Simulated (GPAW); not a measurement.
# MoPt3 (P4/mmm) in GPAW: further runs

The runs below take MoPt3 through single point, with PBEsol.

Everything below comes from runs of GPAW 26.7.0. Logs are shortened: lines on timing, memory, paths and dates and some standing lists are left out, and cuts for length are marked. The log counts tension as positive stress, the text compression.

## (1) Starting point

Symmetry: P4/mmm, No. 123, tetragonal system. The conventional cell has a = 3.980 Å, b = 3.980 Å, c = 3.820 Å, α = 90.00°, β = 90.00°, γ = 90.00°. Pt (site symmetry mmm) is surrounded by 8 Pt at 2.76 to 2.81 Å and 4 Mo at 2.76 Å. Pt (site symmetry 4/mmm) is surrounded by 8 Pt at 2.76 Å and 4 Mo at 2.81 Å. Around Mo (site symmetry 4/mmm) lie 12 Pt at 2.76 to 2.81 Å.

The cell comes from a database or a generator and needn't be the stable form of this composition.

## (2) Single point, PBEsol, 15.13 Å³/atom

run.py reads:

```python
from ase import Atoms
from ase.dft.bandgap import bandgap
from ase.io import write
from ase.units import GPa
from gpaw import GPAW, PW, setup_paths

setup_paths.insert(0, '.')

atoms = Atoms(['Pt', 'Pt', 'Pt', 'Mo'],
              cell=[[3.979521, 0.0, 0.0],
                    [0.0, 3.979521, 0.0],
                    [0.0, 0.0, 3.82034016]],
              scaled_positions=[[0.0, 0.5, 0.5],
                                [0.5, 0.0, 0.5],
                                [0.5, 0.5, 0.0],
                                [0.0, 0.0, 0.0]],
              pbc=True)

calc = GPAW(mode=PW(600),
            xc='PBEsol',
            kpts={'size': (7, 7, 7), 'gamma': True},
            occupations={'name': 'fermi-dirac', 'width': 0.05},
            nbands=53,
            convergence={'density': 1e-05, 'energy': 1e-05},
            maxiter=150,
            txt='gpaw.txt')
atoms.calc = calc
energy = atoms.get_potential_energy()
forces = atoms.get_forces()
stress = atoms.get_stress()
calc.write('gs.gpw')
write('result.traj', atoms)
print(f'Energy: {energy:.6f} eV')
print('Forces (eV/A):')
print(forces.round(4))
print('Stress (GPa):', (stress / GPa).round(3))
print('Fermi level:', round(calc.get_fermi_level(), 4), 'eV')
print(f'Gap: {bandgap(calc)[0]:.4f} eV, direct: {bandgap(calc, direct=True)[0]:.4f} eV')
```

Potentials or basis: PAW data sets generated in the run's folder for this functional, pw.

Started as:

```console
> gpaw-setup -f PBEsol Mo Pt
> OMP_NUM_THREADS=1 python run.py
```

gpaw.txt:

```text
__  _  _
 | _ |_)|_||  |
 |__||  | ||/\| - 26.7.0

Input parameters:
  mode=PW(ecut=600.0),
  convergence={'density': 1e-05, 'energy': 1e-05},
  kpts=MonkhorstPack(size=(7, 7, 7), gamma=True),
  maxiter=150,
  nbands=53,
  occupations=Occupations(name='fermi-dirac', width=0.05),
  xc=XC(name='PBEsol')

Diagonalizing LCAO Hamiltonian
Converting LCAO to pw mode
   .---------.
  /|         |
 * |         |
 |Pt         |
 | |  Pt     |
 | .---------.
 |/    Pt   /
 Mo--------*

Atoms  # Å, Bohr magnetons
|   | symbol |        x |        y |        z |    initial magnetic moments |
|---|--------|----------|----------|----------|-----------------------------|
| 0 |     Pt | 0.000000 | 1.989761 | 1.910170 | ( 0.0000,  0.0000,  0.0000) |
| 1 |     Pt | 1.989761 | 0.000000 | 1.910170 | ( 0.0000,  0.0000,  0.0000) |
| 2 |     Pt | 1.989761 | 1.989761 | 0.000000 | ( 0.0000,  0.0000,  0.0000) |
| 3 |     Mo | 0.000000 | 0.000000 | 0.000000 | ( 0.0000,  0.0000,  0.0000) |

Unit cell  # Å
| periodic |        x |        y |        z |  lengths |    angles |
|----------|----------|----------|----------|----------|-----------|
|      yes | 3.979521 | 0.000000 | 0.000000 | 3.979521 | 90.000000 |
|      yes | 0.000000 | 3.979521 | 0.000000 | 3.979521 | 90.000000 |
|      yes | 0.000000 | 0.000000 | 3.820340 | 3.820340 | 90.000000 |

Number of symmetries: 16
Symmetry operations  # r_c * U_cc + t_c -> r_c
|    | kind |            matrix            |
|----|------|------------------------------|
|  0 |  E   |  1, 0, 0,  0, 1, 0,  0, 0, 1 |
|  1 |  σ   |  1, 0, 0,  0, 1, 0,  0, 0,-1 |
|  2 |  σ   |  1, 0, 0,  0,-1, 0,  0, 0, 1 |
|  3 |  C2  |  1, 0, 0,  0,-1, 0,  0, 0,-1 |
|  4 |  σ   |  0, 1, 0,  1, 0, 0,  0, 0, 1 |
|  5 |  C2  |  0, 1, 0,  1, 0, 0,  0, 0,-1 |
|  6 |  C4  |  0, 1, 0, -1, 0, 0,  0, 0, 1 |
|  7 |  S4  |  0, 1, 0, -1, 0, 0,  0, 0,-1 |
|  8 |  C4  |  0,-1, 0,  1, 0, 0,  0, 0, 1 |
|  9 |  S4  |  0,-1, 0,  1, 0, 0,  0, 0,-1 |
| 10 |  σ   |  0,-1, 0, -1, 0, 0,  0, 0, 1 |
| 11 |  C2  |  0,-1, 0, -1, 0, 0,  0, 0,-1 |
| 12 |  σ   | -1, 0, 0,  0, 1, 0,  0, 0, 1 |
| 13 |  C2  | -1, 0, 0,  0, 1, 0,  0, 0,-1 |
| 14 |  C2  | -1, 0, 0,  0,-1, 0,  0, 0, 1 |
| 15 |  i   | -1, 0, 0,  0,-1, 0,  0, 0,-1 |

BZ-sampling:
  Number of BZ points: 343
  Number of IBZ points: 40

  Monkhorst-Pack size: [7, 7, 7]
  Monkhorst-Pack shift: [0, 0, 0]

K-points  # in reciprocal-cell coordinates
|     |                                coordinates |     weight |
|-----|--------------------------------------------|------------|
|   0 | (  0.00000000,   0.00000000,   0.00000000) | 0.00291545 |
|   1 | (  0.00000000,   0.00000000,   0.14285714) | 0.00583090 |
|   2 | (  0.00000000,   0.00000000,   0.28571429) | 0.00583090 |
|   3 | (  0.00000000,   0.00000000,   0.42857143) | 0.00583090 |
|   4 | (  0.14285714,   0.00000000,   0.00000000) | 0.01166181 |
|   5 | (  0.14285714,   0.00000000,   0.14285714) | 0.02332362 |
|   6 | (  0.14285714,   0.00000000,   0.28571429) | 0.02332362 |
|   7 | (  0.14285714,   0.00000000,   0.42857143) | 0.02332362 |
|   8 | (  0.14285714,   0.14285714,   0.00000000) | 0.01166181 |
|   9 | (  0.14285714,   0.14285714,   0.14285714) | 0.02332362 |
| ... |                                            |            |
|  39 | (  0.42857143,   0.42857143,   0.42857143) | 0.02332362 |

Plane wave coefficients: 2040
Cutoff: 600.0 eV

Spin-components: 1 (collinear spins)
Bands:           53
Projectors:      24
Spin-degeneracy: 2
Datatype:        complex128

Parallelization:
  kpt:    1
  domain: 1
  band:   1

Density:
  Valence electrons: 62.0
  Components: 1
  Grid points: [24 24 24]
  Charge: 0.0  # |e|

Potential:
  Grid points: [24 24 24]

species:
  Pt:
    name:    Platinum
    Z:       78.0
    valence: 16
    core:    62
    charge:  0.0  # [|e|]
    compensation charges:
      type: gauss
      rc: 0.41  # [Å]
      lmax: 2
    cutoffs:
      filter: 2.26  # [Å]
      core: 2.26  # [Å]
    projectors
    | kind |    occ | energy [eV] | rcut [Å] |
    |------|--------|-------------|----------|
    |   6s |  1.000 |      -5.666 |    1.307 |
    |   5p |  6.000 |     -56.073 |    1.371 |
    |   6p |  0.000 |      -0.783 |    1.371 |
    |   5d |  9.000 |      -6.179 |    1.307 |
    |    s |        |      21.545 |    1.307 |
    |    d |        |      21.032 |    1.307 |

    Using partial waves for Pt as LCAO basis

  Mo:
    name:    Molybdenum
    Z:       42.0
    valence: 14
    core:    28
    charge:  0.0  # [|e|]
    compensation charges:
      type: gauss
      rc: 0.38  # [Å]
      lmax: 2
    cutoffs:
      filter: 2.16  # [Å]
      core: 1.42  # [Å]
    projectors
    | kind |    occ | energy [eV] | rcut [Å] |
    |------|--------|-------------|----------|
    |   4s |  2.000 |     -64.262 |    1.238 |
    |   5s |  1.000 |      -4.116 |    1.238 |
    |   4p |  6.000 |     -38.461 |    1.296 |
    |   5p |  0.000 |      -1.012 |    1.296 |
    |   4d |  5.000 |      -3.770 |    1.296 |
    |    d |        |      23.442 |    1.296 |

    Using partial waves for Mo as LCAO basis

Reference energy: -1610781.484238  # eV

eigensolver:
  PPCG
  Converge bands: occupied
  niter=2

density mixing:
  MSR1-Mixer
  Pratt-step length: 0.05
  Maximum mixing coefficient: 0.75
  Old densities: 10
  SVD Regularization: 0.005
  Good broyden scale: 1.0
  Trust region scale: 1.0
  Backstep threshold: 4.0
  History deletion threshold: 6.0
  Fourier metric: weight=20.0, sigma=0.015

occupation numbers:
  Fermi-Dirac:
    width: 0.0500  # eV

poisson solver:
  ecut: 4800.0  # eV

xc functional:
  name: PBEsol with 2 nearest neighbor stencil

convergence criteria:
- Maximum integral of absolute [dens]ity change: 1e-05 electrons / valence electron
- Maximum [total energy] change in last 3 cyles: 1e-05 eV / valence electron
- Maximum integral of absolute [eigenst]ate change: 4e-08 eV^2 / valence electron
maximum number of iterations: 150

SCF iterations
|iter     | |      energy | eigst |  dens |
|---------|-|-------------|-------|-------|
|iter:   1| |  -36.906305 | +0.48 |       |
|iter:   2| |  -36.572566 | -1.65 | -1.13 |
|iter:   3| |  -35.140923 | -1.07 | -1.14 |
|iter:   4| |  -34.656211 | -2.10 | -1.44 |
|iter:   5| |  -34.468246 | -2.95 | -1.74 |
|iter:   6| |  -34.461533 | -3.67 | -2.31 |
|iter:   7| |  -34.458311 | -3.87 | -2.47 |
|iter:   8| |  -34.458363 | -4.09 | -2.88 |
|iter:   9| |  -34.458456c| -5.36 | -3.46 |
|iter:  10| |  -34.458483c| -5.85 | -3.88 |
|iter:  11| |  -34.458493c| -6.43 | -4.13 |
|iter:  12| |  -34.458493c| -7.80c| -5.40c|

Converged in 12 steps
Energy contributions relative to reference atoms: (reference = -1610781.484238)

Energy contributions:
  Kinetic:         -41.033375
  Coulomb:          28.942833
  Zero:             -1.946900
  External:          0.000000
  Xc:              -20.394465
  Entropy:          -0.053172
  Spinorbit:         0.000000
  ----------------------------
  Free energy:     -34.485079
  Extrapolated:    -34.458493

dipole moment: (-28.602916, -28.602916, -27.456123)  # |e|*Ang

Fermi level: 12.960
Eigenvalues  # (at kpt = [0.000, 0.000, 0.000])
| band index |      eig [eV] | occ [0-2] |
|------------|---------------|-----------|
|          0 |       -48.571 |     2.000 |
|        ... |               |           |
|         19 |         6.118 |     2.000 |
|         20 |         8.929 |     2.000 |
|         21 |         8.929 |     2.000 |
|         22 |         9.352 |     2.000 |
|         23 |        10.862 |     2.000 |
|         24 |        11.351 |     2.000 |
[... 8 lines left out ...]
|         33 |        14.969 |     0.000 |
|         34 |        15.205 |     0.000 |
|        ... |               |           |
|         52 |        34.462 |     0.000 |

No gap
No difference between direct/indirect transitions

Forces  # eV/Ang
|        x |       y |       z |
|----------|---------|---------|
|  0.00000 | 0.00000 | 0.00000 |  # Pt   0
|  0.00000 | 0.00000 | 0.00000 |  # Pt   1
| -0.00000 | 0.00000 | 0.00000 |  # Pt   2
|  0.00000 | 0.00000 | 0.00000 |  # Mo   3

Stress tensor  # eV/Ang^3
|        x |        y |         z |
|----------|----------|-----------|
| 0.026198 | 0.000000 |  0.000000 |
| 0.000000 | 0.026198 |  0.000000 |
| 0.000000 | 0.000000 | -0.005929 |

# Writing to gs.gpw (mode='')
```

Run time: 51 s. Hardware: 1 thread of AMD EPYC 9R45 (Zen 5), shared host; peak memory 0.25 GiB.

What came out:

```
Free energy            : -34.4851 eV
Pressure               : -2.5 GPa
Band gap on the k mesh : none (metal or under the smearing width)
```

Caveat: the density grid can change from cell to cell, which puts small steps into energies and stress.

## (3) Single point, PBEsol, 15.44 Å³/atom

Changes to run.py since step 2:

```diff
@@ -11,3 +11,3 @@
                     [0.0, 3.979521, 0.0],
-                    [0.0, 0.0, 3.82034016]],
+                    [0.0, 0.0, 3.89993058]],
               scaled_positions=[[0.0, 0.5, 0.5],
```

Potentials or basis: PAW data sets generated in the run's folder for this functional, pw.

Started as:

```console
> gpaw-setup -f PBEsol Mo Pt
> OMP_NUM_THREADS=1 python run.py
```

Wall time 55 s (1 thread of AMD EPYC 9R45 (Zen 5), shared host); peak memory 0.25 GiB.

Results (log left out):

```yaml
Free_energy: -34.4641 eV
Pressure: -8.0 GPa
Band_gap_on_the_k_mesh: none (metal or under the smearing width)
```

Caveat: the density grid can change from cell to cell, which puts small steps into energies and stress.
